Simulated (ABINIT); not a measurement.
Crystal: CoMo.

```
CELL_PARAMETERS angstrom
2.69493 0.00000 0.00000
-1.34746 2.33388 0.00000
0.00000 0.00000 4.18362
ATOMIC_POSITIONS crystal
Mo 0.33333 0.66667 0.00000
Co 0.66667 0.33333 0.50000
```

The cell comes from a database or a generator and needn't be the stable form of this composition.

* Program: ABINIT 10.8.3 (patched build)
* Task: relaxation of cell and atoms
* Functional: LDA
* Potentials or basis: JTH PAW LDA v2.0
* Cutoff: 707 eV
* k mesh: 9 × 9 × 6
* Occupations: fermi-dirac, width 0.05 eV
* Spin: collinear spin, ferromagnetic start
* Starting moments: [1.0, 2.0] μB

At the start: pressure -13.6 GPa; volume 13.16 Å³/atom.

Q: How do energy, volume and symmetry change on relaxing?

A: Over 4 steps the energy falls by 31.5 meV/atom and the volume is 12.45 Å³/atom (-5.3 %); space group P-6m2 (No. 187, to 0.05 Å); moment 0.18 μB per cell.

Step by step:
```
step  energy change (eV)  largest force (eV/Å)  pressure (GPa)  volume (Å³)
   1              0.0000                0.0000          -13.65        26.31
   2             -0.0595                0.0000           -3.50        25.23
   3             -0.0630                0.0000            0.27        24.88
   4             -0.0631                0.0000            0.00        24.91
```

Final structure:
```xyz
2
Lattice="2.6468 0.0000 0.0000 -1.3234 2.2922 0.0000 0.0000 0.0000 4.1055" Properties=species:S:1:pos:R:3 pbc="T T T"
Mo    0.0000    1.5281    0.0000
Co    1.3234    0.7641    2.0527
```

Caveat: small starting moments can end in a higher magnetic state in this program.

Time and hardware: a run of the LDA cell relaxation behind this (2 atoms in its input) needed 2.3 min on 4 MPI ranks of Arm Neoverse V2. Command: `mpirun --bind-to none -np 4 abinit run.abi > log 2>&1`. The host was shared with other jobs, which can slow a run.
